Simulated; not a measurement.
# CdSeS4: one candidate of a structure search, part 3 of 4

Aim: relax a trial structure of CdSeS4 and see where it ends.

DFT PBE, scalar-relativistic, plane waves, PAW. Earlier steps stand in the parts before.

### 5 Relaxation on the finer mesh

The end of the coarse run is made exact in the group found at a tolerance of 0.06 Å and reduced to its primitive cell.

Contents of input.yaml:

```yaml
crystal:
  lattice:
    - [4.8097159695, 0.0, 0.0]
    - [-2.4048579847, 4.1653362145, 0.0]
    - [0.0, 0.0, 7.1592867964]
  atoms:
    - { symbol: Cd, position: [0.3333333333, 0.6666666667, 0.0] }
    - { symbol: Se, position: [0.0, 0.0, 0.0] }
    - { symbol: S, position: [0.6666666667, 0.3333333333, 0.0] }
    - { symbol: S, position: [0.9923250554, 0.4961625277, 0.5] }
    - { symbol: S, position: [0.5038374723, 0.4961625277, 0.5] }
    - { symbol: S, position: [0.5038374723, 0.0076749446, 0.5] }
basis:
  ecutwfc: 420
kpoints:
  mp_grid: { grid: [12, 12, 6] }
hamiltonian:
  xc: pbe
scf:
  occupations: { method: gaussian, width: 0.1 }
output:
  forces: true
  stress: true
  eigenvalues: true
  write_density: true
  write_potential: true
  elf: true
  volumetric_format: npy
relax:
  adjacent_minimum: "off"
  f_tol: 0.01
  max_steps: 80
  cell: { stress_tol: 0.05 }
```

Started as:

```
$ dft run input.yaml --threads 1 --pin off --max-ram 2560MiB --backend cpu --events-out ev --progress --plain --runs-dir out
```

Log:

```text
Warning: RAYON_NUM_THREADS=1 ignored (pool sized by the plan → 1); use --threads N
[... 10 set-up lines as earlier in the session ...]
Crystal: 6 atoms, lattice volume = 143.430 Å³
Basis set: ecut = 420 eV, 2807 PW (Γ), exchange–correlation on 72×72×96 points (8 copies of the dense FFT grid, shifted against one another)
Bands: 36, of which v1, the nominal top of the filled ones, is band 30 counted from 1 (29 counted from 0)
[... 2 set-up lines as earlier in the session ...]
k-points: 76 of 864 (time reversal used)
[... 10 set-up lines as earlier in the session ...]
SCF iter   1: F=—  HF=-17328.665359 eV  |F-HF|=—  |Δ(HF+E_count)|=         —  Δρ=8.05e-3  dr2=8.89e-2  ethr=1.77e-3  ⟨swp⟩=6.5  Hψ=10856  notcnv=0
preconditioner: auto → LDOS  [metal: Δε(μ)=0.000 eV  Ē_g=9.033 eV  σ=0.100 eV  W_gap=0.00  n_scr=34 (ndim 8)  ℏωp=20.1 eV  f_vac=0.042  D(μ)=7.99/eV (n_scr^D=96)  β→1.0]
SCF iter   2: F=—  HF=-17328.654743 eV  |F-HF|=—  |Δ(HF+E_count)|=   1.06e-2  Δρ=5.71e-3  dr2=1.94e-1  ethr=1.48e-4  ⟨swp⟩=2.0  Hψ=5229  notcnv=0  defer=25
SCF iter   3: F=—  HF=-17328.642502 eV  |F-HF|=—  |Δ(HF+E_count)|=   1.22e-2  Δρ=1.55e-3  dr2=1.19e-2  ethr=1.48e-4  ⟨swp⟩=1.0  Hψ=2669  notcnv=0  defer=25
SCF iter   4: F=—  HF=-17328.641540 eV  |F-HF|=—  |Δ(HF+E_count)|=   9.62e-4  Δρ=9.46e-4  dr2=1.96e-3  ethr=1.99e-5  ⟨swp⟩=1.1  Hψ=2684  notcnv=0  defer=25
SCF iter   5: F=—  HF=-17328.641270 eV  |F-HF|=—  |Δ(HF+E_count)|=   2.70e-4  Δρ=4.65e-4  dr2=4.87e-4  ethr=3.26e-6  ⟨swp⟩=2.6  Hψ=4909  notcnv=0  defer=25
SCF iter   6: F=—  HF=-17328.641163 eV  |F-HF|=—  |Δ(HF+E_count)|=   1.07e-4  Δρ=2.35e-4  dr2=1.03e-4  ethr=8.12e-7  ⟨swp⟩=2.0  Hψ=4822  notcnv=0  defer=24
SCF iter   7: F=—  HF=-17328.641144 eV  |F-HF|=—  |Δ(HF+E_count)|=   1.92e-5  Δρ=4.70e-5  dr2=9.99e-6  ethr=1.71e-7  ⟨swp⟩=2.0  Hψ=4309  notcnv=0  defer=8
SCF iter   8: F=—  HF=-17328.641213 eV  |F-HF|=—  |Δ(HF+E_count)|=   6.98e-5  Δρ=9.16e-6  dr2=1.67e-7  ethr=1.66e-8  ⟨swp⟩=1.0  Hψ=2783  notcnv=0  defer=3
SCF iter   9: F=—  HF=-17328.641214 eV  |F-HF|=—  |Δ(HF+E_count)|=   8.56e-8  Δρ=4.37e-6  dr2=1.03e-7  ethr=1.67e-10  ⟨swp⟩=11.3  Hψ=17804  notcnv=0
SCF iter  10: F=-17328.641213 eV  HF=-17328.641214 eV  |F-HF|=2.63e-8  |Δ(HF+E_count)|=   2.01e-9  Δρ=2.04e-6  dr2=2.76e-8  ethr=1.67e-10  ⟨swp⟩=7.0  Hψ=14678  notcnv=0
SCF 1 converged in 10 iterations: F = -17328.641213 eV  dr2 = 2.76e-8
relax step   1: F+E_penalty+E_count = -17328.64121349 eV  Δ(F+E_penalty+E_count) = +0.000e0 eV  max|allowed force component| = 3.497e-1 eV/Å  Δτ_max = 0.0000 Å  P = +0.110 GPa  Ω = 143.430 Å³  (10 SCF iters, dr2 threshold 1.00e-7 eV, accepted)
Crystal: 6 atoms, lattice volume = 145.117 Å³
Basis set: ecut = 420 eV, 2821 PW (Γ), exchange–correlation on 72×72×96 points (8 copies of the dense FFT grid, shifted against one another)
[... 2 set-up lines as earlier in the session ...]
iter 1 solved again at ethr=1.44e-6 eV; its pass at ethr=3.10e-3 eV (dr2=8.64e-4 eV) is discarded
SCF iter   1: F=—  HF=-17328.651015 eV  |F-HF|=—  |Δ(HF+E_count)|=         —  Δρ=7.06e-4  dr2=8.81e-4  ethr=1.44e-6  ⟨swp⟩=2.3  Hψ=13792  notcnv=0
preconditioner: auto → LDOS  [metal: Δε(μ)=0.008 eV  Ē_g=8.997 eV  σ=0.100 eV  W_gap=0.05  n_scr=34 (ndim 8)  ℏωp=20.0 eV  f_vac=0.042  D(μ)=9.32/eV (n_scr^D=96)  β→1.0]
SCF iter   2: F=—  HF=-17328.650896 eV  |F-HF|=—  |Δ(HF+E_count)|=   1.20e-4  Δρ=5.03e-4  dr2=3.69e-4  ethr=1.44e-6  ⟨swp⟩=2.0  Hψ=4948  notcnv=0
SCF iter   3: F=—  HF=-17328.650842 eV  |F-HF|=—  |Δ(HF+E_count)|=   5.36e-5  Δρ=2.13e-4  dr2=5.69e-5  ethr=6.14e-7  ⟨swp⟩=2.0  Hψ=4887  notcnv=0
SCF iter   4: F=—  HF=-17328.650829 eV  |F-HF|=—  |Δ(HF+E_count)|=   1.34e-5  Δρ=5.16e-5  dr2=6.60e-6  ethr=9.48e-8  ⟨swp⟩=2.0  Hψ=4205  notcnv=0
SCF iter   5: F=—  HF=-17328.650828 eV  |F-HF|=—  |Δ(HF+E_count)|=   4.04e-7  Δρ=2.29e-5  dr2=1.21e-6  ethr=1.10e-8  ⟨swp⟩=2.0  Hψ=3607  notcnv=0
SCF iter   6: F=-17328.650828 eV  HF=-17328.650828 eV  |F-HF|=2.07e-7  |Δ(HF+E_count)|=   2.16e-7  Δρ=8.81e-6  dr2=2.51e-7  ethr=1.00e-9  ⟨swp⟩=9.1  Hψ=19008  notcnv=0
SCF 2 converged in 6 iterations: F = -17328.650828 eV  dr2 = 2.51e-7
relax step   2: F+E_penalty+E_count = -17328.65082794 eV  Δ(F+E_penalty+E_count) = -9.614e-3 eV  max|allowed force component| = 4.033e-1 eV/Å  Δτ_max = 0.0066 Å  P = -0.021 GPa  Ω = 145.117 Å³  energy of the carried Pulay correction = -1.793e-4 eV  (6 SCF iters, dr2 threshold 6.00e-7 eV, accepted)
Crystal: 6 atoms, lattice volume = 152.769 Å³
Basis set: ecut = 420 eV, 2941 PW (Γ), exchange–correlation on 72×72×96 points (8 copies of the dense FFT grid, shifted against one another)
iter 1 solved again at ethr=7.12e-4 eV; its pass at ethr=3.10e-3 eV (dr2=4.27e-1 eV) is discarded
SCF iter   1: F=—  HF=-17328.920612 eV  |F-HF|=—  |Δ(HF+E_count)|=         —  Δρ=1.23e-2  dr2=4.26e-1  ethr=7.12e-4  ⟨swp⟩=1.0  Hψ=15312  notcnv=0
preconditioner: auto → LDOS  [metal: Δε(μ)=0.024 eV  Ē_g=9.196 eV  σ=0.100 eV  W_gap=0.13  n_scr=34 (ndim 8)  ℏωp=19.5 eV  f_vac=0.076  D(μ)=3.67/eV (n_scr^D=22)  β→1.0]
SCF iter   2: F=—  HF=-17328.881015 eV  |F-HF|=—  |Δ(HF+E_count)|=   3.96e-2  Δρ=8.12e-3  dr2=1.40e-1  ethr=7.10e-4  ⟨swp⟩=2.9  Hψ=4900  notcnv=0
SCF iter   3: F=—  HF=-17328.858134 eV  |F-HF|=—  |Δ(HF+E_count)|=   2.29e-2  Δρ=1.63e-3  dr2=1.00e-2  ethr=2.33e-4  ⟨swp⟩=2.0  Hψ=4608  notcnv=0  defer=41
SCF iter   4: F=—  HF=-17328.856515 eV  |F-HF|=—  |Δ(HF+E_count)|=   1.62e-3  Δρ=3.91e-4  dr2=3.11e-4  ethr=1.67e-5  ⟨swp⟩=2.0  Hψ=4173  notcnv=0  defer=41
SCF iter   5: F=—  HF=-17328.856644 eV  |F-HF|=—  |Δ(HF+E_count)|=   1.28e-4  Δρ=1.38e-4  dr2=3.94e-5  ethr=5.18e-7  ⟨swp⟩=2.0  Hψ=4490  notcnv=0  defer=41
SCF iter   6: F=—  HF=-17328.856655 eV  |F-HF|=—  |Δ(HF+E_count)|=   1.10e-5  Δρ=6.84e-5  dr2=1.13e-5  ethr=6.57e-8  ⟨swp⟩=2.0  Hψ=4646  notcnv=0  defer=41
SCF iter   7: F=—  HF=-17328.856659 eV  |F-HF|=—  |Δ(HF+E_count)|=   4.33e-6  Δρ=2.18e-5  dr2=9.25e-7  ethr=1.88e-8  ⟨swp⟩=2.2  Hψ=4247  notcnv=0  defer=41
SCF iter   8: F=-17328.856659 eV  HF=-17328.856659 eV  |F-HF|=1.70e-7  |Δ(HF+E_count)|=   1.25e-8  Δρ=1.05e-5  dr2=2.22e-7  ethr=1.00e-9  ⟨swp⟩=12.8  Hψ=21278  notcnv=0
SCF 3 converged in 8 iterations: F = -17328.856659 eV  dr2 = 2.22e-7
  Residual-converged pass: ⟨swp⟩=1.0  Hψ=3041  notcnv=0  max |occ|·‖R‖ = 7.0e-9 eV (tolerance 1.0e-8 eV)  dr2=2.22e-7  dr2_onsite=1.67e-8  max |Δocc| = 3.0e-11
relax step   3: F+E_penalty+E_count = -17328.85665883 eV  Δ(F+E_penalty+E_count) = -2.058e-1 eV  max|allowed force component| = 6.506e-1 eV/Å  Δτ_max = 0.1117 Å  P = +1.338 GPa  Ω = 152.769 Å³  energy of the carried Pulay correction = -9.668e-4 eV  (8 SCF iters, dr2 threshold 6.00e-7 eV, accepted)
[... from here on, the SCF cycles and remarks between the steps are left out ...]
relax step   4: F+E_penalty+E_count = -17328.43775843 eV  Δ(F+E_penalty+E_count) = +4.189e-1 eV  max|allowed force component| = 5.084e0 eV/Å  Δτ_max = 0.1536 Å  P = +5.724 GPa  Ω = 167.339 Å³  energy of the carried Pulay correction = -2.359e-3 eV  (8 SCF iters, dr2 threshold 6.00e-7 eV, rejected (line search))
relax step   5: F+E_penalty+E_count = -17328.97563652 eV  Δ(F+E_penalty+E_count) = -1.190e-1 eV  max|allowed force component| = 7.494e-1 eV/Å  Δτ_max = 0.0381 Å  P = -0.150 GPa  Ω = 155.506 Å³  energy of the carried Pulay correction = -1.239e-3 eV  (12 SCF iters, accepted)
relax step   6: F+E_penalty+E_count = -17329.00381246 eV  Δ(F+E_penalty+E_count) = -2.818e-2 eV  max|allowed force component| = 5.928e-1 eV/Å  Δτ_max = 0.0669 Å  P = +0.087 GPa  Ω = 165.894 Å³  energy of the carried Pulay correction = -2.227e-3 eV  (8 SCF iters, dr2 threshold 6.00e-7 eV, accepted)
relax step   7: F+E_penalty+E_count = -17329.01893638 eV  Δ(F+E_penalty+E_count) = -1.512e-2 eV  max|allowed force component| = 2.039e-1 eV/Å  Δτ_max = 0.0318 Å  P = -0.270 GPa  Ω = 168.343 Å³  energy of the carried Pulay correction = -2.451e-3 eV  (7 SCF iters, dr2 threshold 6.00e-7 eV, accepted)
relax step   8: F+E_penalty+E_count = -17329.02461133 eV  Δ(F+E_penalty+E_count) = -5.675e-3 eV  max|allowed force component| = 1.252e-2 eV/Å  Δτ_max = 0.0058 Å  P = +0.061 GPa  Ω = 164.451 Å³  energy of the carried Pulay correction = -2.094e-3 eV  (8 SCF iters, dr2 threshold 6.00e-7 eV, accepted)
relax step   9: F+E_penalty+E_count = -17329.02513979 eV  Δ(F+E_penalty+E_count) = -5.285e-4 eV  max|allowed force component| = 2.800e-2 eV/Å  Δτ_max = 0.0013 Å  P = +0.049 GPa  Ω = 163.375 Å³  energy of the carried Pulay correction = -1.994e-3 eV  (7 SCF iters, dr2 threshold 4.09e-8 eV, accepted)
relax step  10: F+E_penalty+E_count = -17329.02520728 eV  Δ(F+E_penalty+E_count) = -6.749e-5 eV  max|allowed force component| = 6.930e-6 eV/Å  Δτ_max = 0.0005 Å  P = +0.001 GPa  Ω = 163.214 Å³  energy of the carried Pulay correction = -1.979e-3 eV  (4 SCF iters, dr2 threshold 4.90e-8 eV, accepted)
Basis set: ecut = 420 eV, 3211 PW (Γ), exchange–correlation on 72×72×108 points (8 copies of the dense FFT grid, shifted against one another)
[... 1 set-up line as earlier in the session ...]
iter 1 solved again at ethr=1.73e-7 eV; its pass at ethr=3.10e-3 eV (dr2=1.04e-4 eV) is discarded
SCF iter   1: F=—  HF=-17329.014943 eV  |F-HF|=—  |Δ(HF+E_count)|=         —  Δρ=5.67e-4  dr2=1.70e-5  ethr=1.73e-7  ⟨swp⟩=3.0  Hψ=18651  notcnv=0
preconditioner: auto → LDOS  [metal: Δε(μ)=0.040 eV  Ē_g=9.011 eV  σ=0.100 eV  W_gap=0.22  n_scr=34 (ndim 8)  ℏωp=18.8 eV  f_vac=0.086  D(μ)=2.42/eV (n_scr^D=8)  β→1.0]
SCF iter   2: F=—  HF=-17329.027243 eV  |F-HF|=—  |Δ(HF+E_count)|=   1.23e-2  Δρ=5.78e-5  dr2=5.29e-6  ethr=2.83e-8  ⟨swp⟩=2.0  Hψ=5060  notcnv=0
SCF iter   3: F=—  HF=-17329.027244 eV  |F-HF|=—  |Δ(HF+E_count)|=   1.19e-6  Δρ=3.62e-5  dr2=1.80e-6  ethr=8.81e-9  ⟨swp⟩=2.0  Hψ=5023  notcnv=0
SCF iter   4: F=—  HF=-17329.027248 eV  |F-HF|=—  |Δ(HF+E_count)|=   4.04e-6  Δρ=5.37e-6  dr2=3.06e-8  ethr=2.99e-9  ⟨swp⟩=2.0  Hψ=4758  notcnv=0
SCF iter   5: F=—  HF=-17329.027249 eV  |F-HF|=—  |Δ(HF+E_count)|=   3.45e-7  Δρ=1.49e-6  dr2=5.92e-9  ethr=5.11e-11  ⟨swp⟩=2.0  Hψ=4246  notcnv=0
SCF iter   6: F=—  HF=-17329.027249 eV  |F-HF|=—  |Δ(HF+E_count)|=   1.81e-8  Δρ=4.64e-7  dr2=4.08e-10  ethr=9.86e-12  ⟨swp⟩=2.0  Hψ=4243  notcnv=0
SCF iter   7: F=—  HF=-17329.027249 eV  |F-HF|=—  |Δ(HF+E_count)|=  1.35e-10  Δρ=1.74e-7  dr2=9.70e-11  ethr=1.00e-12  ⟨swp⟩=6.6  Hψ=13077  notcnv=0
SCF iter   8: F=-17329.027249 eV  HF=-17329.027249 eV  |F-HF|=3.64e-12  |Δ(HF+E_count)|=  1.09e-11  Δρ=5.35e-8  dr2=1.01e-11  ethr=1.00e-12  ⟨swp⟩=6.0  Hψ=11890  notcnv=0
SCF 11 converged in 8 iterations: F = -17329.027249 eV  dr2 = 1.01e-11
relax step  11: F+E_penalty+E_count = -17329.02724876 eV  Δ(F+E_penalty+E_count) = -2.041e-3 eV  max|allowed force component| = 1.108e-3 eV/Å  Δτ_max = 0.0000 Å  P = +0.005 GPa  Ω = 163.214 Å³  stress off target by 7.52e-3 GPa  SCF on the basis re-selected at this cell (its energy is not comparable with the rows above)  (8 SCF iters)
basis re-selected at this cell: Δ(F+E_penalty+E_count) = -2.041e-3 eV, ΔP = +0.004 GPa vs the last step (what re-selecting the basis moved, of the pressure what is left beyond the Pulay correction that the steps carried, after the strain that the cell walked since its last selection, with what the two solves' SCF thresholds leave and, on support functions, any second-order correction that the steps lacked; it is no measure of the basis error at this ecutwfc). The dense FFT grid was sized anew with the basis: this SCF ran on 36×36×54 points, the steps before it on 36×36×48, so part of this shift can come from that change (see relax.cell in the input reference). This SCF's stress stands 7.52e-3 GPa from its target on what of the cell is left free (relax.cell.stress_tol is 5.00e-2 GPa) and its largest allowed force component is 1.11e-3 eV/Å (relax.f_tol is 1.00e-2 eV/Å): within both
SCF converged after 8 iterations
Free energy (F): -17329.027249 eV
Harris-Foulkes:  -17329.027249 eV  (|F-HF|=3.64e-12)
Internal energy: -17329.015190 eV  (E = F + TS)
E sigma→0 (E₀):  -17329.021219 eV
Entropy (-TS):   -0.012059 eV (-2.010 meV/atom)
Fermi energy:    4.838490 eV
--- Per-component energies (eV) ---
  E_band       = -1049.740131
  E_kinetic    = 1041.808924
  E_local      = -8848.349180  (includes V_loc(G=0)·N_el)
  E_nonlocal   = -444.835830
  E_hartree    = 4103.400044
  E_xc         = -663.572669
  E_vxc        = -661.537970  (∫ρ·V_xc dr)
  E_paw        = -8396.743941  (= ΣΔE_a)
  E_vpaw       = -343.625525  (= ΣTr[D̂ρ^β])
  E_aug_tail   = -0.000557  (compensation charges beyond the density's cutoff)
  E_ewald      = -4120.721980
  E_smearing   = -0.012059  (= −TS)
  E_closure    = 0.000000  (closes the sum)
  Σ components = -17329.027249   (vs F -17329.027249, Δ=0.00e0)
--- Forces (eV/Å), atoms counted from 1 ---
  atom   1  Cd     0.00000000    -0.00000000     0.00000000
  atom   2  Se     0.00000000     0.00000000     0.00000000
  atom   3  S     -0.00000000    -0.00000000     0.00000000
  atom   4  S     -0.00095941    -0.00055391     0.00000000
  atom   5  S      0.00095941    -0.00055391     0.00000000
  atom   6  S      0.00000000     0.00110783     0.00000000
  max |Σ_I F_I| component: 1.29e-16 eV/Å
--- Stress (GPa, compression-positive) ---
        0.003276       0.000000       0.000000
        0.000000       0.003276       0.000000
        0.000000       0.000000       0.007518
  P = ⅓ Tr σ = 0.0047 GPa (0.047 kbar)
--- Band table (eV; the first three rows and the last of 76) ---
  k-point 0: bands = ["-97.4175", "-58.5233", "-58.4625", "-58.4625", "-42.7355", "-42.7355", "-42.5459", "-42.5459", "-42.4840", "-13.2058", "-8.5635", "-6.5243", "-6.5243", "-5.5022", "-3.5803", "-3.5803", "-3.3974", "-3.2688", "-3.2688", "-3.1438", "-0.5862", "-0.5862", "-0.4936", "2.0190", "2.0190", "2.6319", "3.7310", "3.7310", "4.3209", "4.3209", "4.9134", "5.1012", "7.9936", "8.3438", "9.2382", "9.4690"]
  k-point 1: bands = ["-97.4175", "-58.5233", "-58.4625", "-58.4625", "-42.7355", "-42.7355", "-42.5459", "-42.5459", "-42.4840", "-13.2057", "-8.5644", "-6.5243", "-6.5243", "-5.5025", "-3.5804", "-3.5804", "-3.3888", "-3.2687", "-3.2687", "-3.1560", "-0.5856", "-0.5856", "-0.4522", "2.0162", "2.0162", "2.5367", "3.7099", "3.7099", "4.3498", "4.3498", "4.9224", "5.1058", "7.9936", "8.4233", "9.3079", "9.4675"]
  k-point 2: bands = ["-97.4175", "-58.5233", "-58.4625", "-58.4625", "-42.7355", "-42.7355", "-42.5459", "-42.5459", "-42.4840", "-13.2054", "-8.5663", "-6.5242", "-6.5242", "-5.5030", "-3.5805", "-3.5805", "-3.3685", "-3.2684", "-3.2684", "-3.1835", "-0.5845", "-0.5845", "-0.3639", "2.0105", "2.0105", "2.3484", "3.6726", "3.6726", "4.4029", "4.4029", "4.9451", "5.1025", "7.9937", "8.5743", "9.4644", "9.4644"]
  k-point 75: bands = ["-97.4175", "-58.5233", "-58.4626", "-58.4626", "-42.7355", "-42.7355", "-42.5459", "-42.5459", "-42.4839", "-12.9417", "-7.9801", "-7.4975", "-7.0769", "-6.9665", "-3.4620", "-3.2910", "-3.2895", "-3.2541", "-3.2326", "-0.5229", "-0.4554", "-0.4337", "0.1901", "0.7690", "3.0682", "3.1630", "3.3927", "3.6030", "3.7525", "4.0881", "5.4614", "6.2228", "6.2385", "6.6599", "6.8858", "8.0475"]
--- Relaxed structure (10 steps of the walk, 9 accepted, 1 SCFs on fresh bases) ---
  F+E_penalty+E_count = -17329.02724876 eV   max|allowed force component| = 1.108e-3 eV/Å   (the final SCF, on the basis selected at the relaxed cell)
  cell:  # Å, volume = 163.2144 Å³
    - [4.979056612732751, -2.9883786685041514e-11, 0.0]
    - [-2.489528306340495, 4.311989513522402, 0.0]
    - [0.0, 0.0, 7.6021010291554925]
  atoms:
    - { symbol: Cd, position: [0.33333333333333337, 0.6666666666666667, 0.0] }
    - { symbol: Se, position: [-3.2399347113675985e-19, 1.0021227937080305e-18, 0.0] }
    - { symbol: S, position: [0.6666666666666667, 0.33333333333333326, 0.0] }
    - { symbol: S, position: [0.9447904368335741, 0.47239521841678694, 0.5] }
    - { symbol: S, position: [0.527604781583213, 0.472395218416787, 0.5] }
    - { symbol: S, position: [0.5276047815832132, 0.0552095631664261, 0.5] }
```

Wall time 8 min (1 thread of Arm Neoverse V2, shared host); peak memory 0.62 GiB.

The steps of the relaxation:

```csv
step,energy from step 1 (eV/cell),largest force component (eV/Å),pressure (GPa),volume (Å³)
1,0.0000,0.3497,0.11,143.43
2,-0.0096,0.4033,-0.02,145.12
3,-0.2154,0.6506,1.34,152.77
4,0.2035,5.0839,5.72,167.34
5,-0.3344,0.7494,-0.15,155.51
6,-0.3626,0.5928,0.09,165.89
7,-0.3777,0.2039,-0.27,168.34
8,-0.3834,0.0125,0.06,164.45
9,-0.3839,0.0280,0.05,163.37
10,-0.3840,0.0000,0.00,163.21
11,-0.3860,0.0011,0.00,163.21
```

Step 1 is the start. Step 11 repeats the geometry before it on a plane-wave basis chosen anew for that cell, so its energy need not be comparable with the rows above. Step 4 was tried and not accepted.

|  | before | after | change |
| --- | --- | --- | --- |
| a (Å) | 4.810 | 4.979 | +3.5 % |
| b (Å) | 4.810 | 4.979 | +3.5 % |
| c (Å) | 7.159 | 7.602 | +6.2 % |
| volume (Å³/atom) | 23.90 | 27.20 | +13.8 % |
| shortest distance (Å) | 2.349 | 2.077 | -11.6 % |
| space group (0.01 Å) | P-6m2 | P-6m2 | same |

The end holds layers, chains or molecules that no bond joins, and this functional has no dispersion term, so the space between them comes out too large.

Forces and stress were held to the start's 12 operations: a distortion of lower symmetry was not tested.

Density in a lattice plane of the grid's cell (edges 4.98 and 4.98 Å, at 0.000 of the third edge), which holds Cd and Se and S.

Ten even steps from '0' (0.16 e/Å³) to '9' (45.34 e/Å³):
```
520000000000000000000035
100000000000000000000012
000000000000000000000000
000000000110000000000000
000000012321000000000000
000000134431000000000000
000001345420000000000000
000001333210000000000000
000001111000000000000000
000000000000000000000000
000000000000000000000000
000000000000000000000000
000000000000000000000000
000000000000000000000000
000000000000000000000000
000000000000000000000000
000000000000000000000000
121000000000000000000000
553000000000000000000002
962000000000000000000026
```
Columns run along the first of these edges and rows up along the second, over one cell in 24 and 20 even steps from the bottom left corner. Atoms in the plane (fractional): Cd at (0.33, 0.67), Se at (1.00, 0.00), S at (0.67, 0.33).

ELF in the same plane.

Ten even steps from ' ' (0.01) to '@' (0.89):
```
::==##%%##**==::................::==**##%%**==::
++##%%##**==::....::::::::......--++##%%%%##++++
##%%##**==::..::----==----::....--++##%%%%######
##**++--....::==++++++++==--::..--++**##########
++==::....--==**######**==--....::==++++++++++++
--::....::==**%%@@@@##**==::....::::------------
::....::==++##@@@@%%**++--::....::::::------::::
::....--==**##%%%%**++--::....::--==++++++====--
::....--==++****++==--::..::==++####%%%%####**==
::....::--======--::....::==##%%%%%%%%%%%%%%##==
::....::::::::::::....--++##%%%%##****%%@@%%##==
::..................--++##%%%%++::..--##%%%%##==
::::::::::::::::::::==##%%%%++..    --##%%%%++--
----========----::--++%%%%##--    ::**%%%%**--::
++**######**++--::--**%%%%##==--==**%%%%**--::--
##%%%%%%####++--::==**%%%%%%%%%%%%%%%%**--::==**
########%%##++------**%%%%@@@@%%%%##++----==**##
++++++**####++--::--++####%%%%##**==----++**####
::::==**####++--::::--==++++++==--::--++####**==
..::==##%%##++--::::::::::::::::::--++##%%##==::
```
Columns run along the first of these edges and rows up along the second, over one cell in 24 and 20 even steps from the bottom left corner. Atoms in the plane (fractional): Cd at (0.33, 0.67), Se at (1.00, 0.00), S at (0.67, 0.33).

Both are smooth fields of the valence electrons: close to the nuclei they are not physical.

The highest ELF values outside the cores: 0.98 beside S, off the lines to its neighbours, 0.9 Å from S; 0.89 beside Se, off the lines to its neighbours, 1.0 Å from Se; 0.79 on the S–S line, 0.9 Å from S.

[end of part 3 of 4]
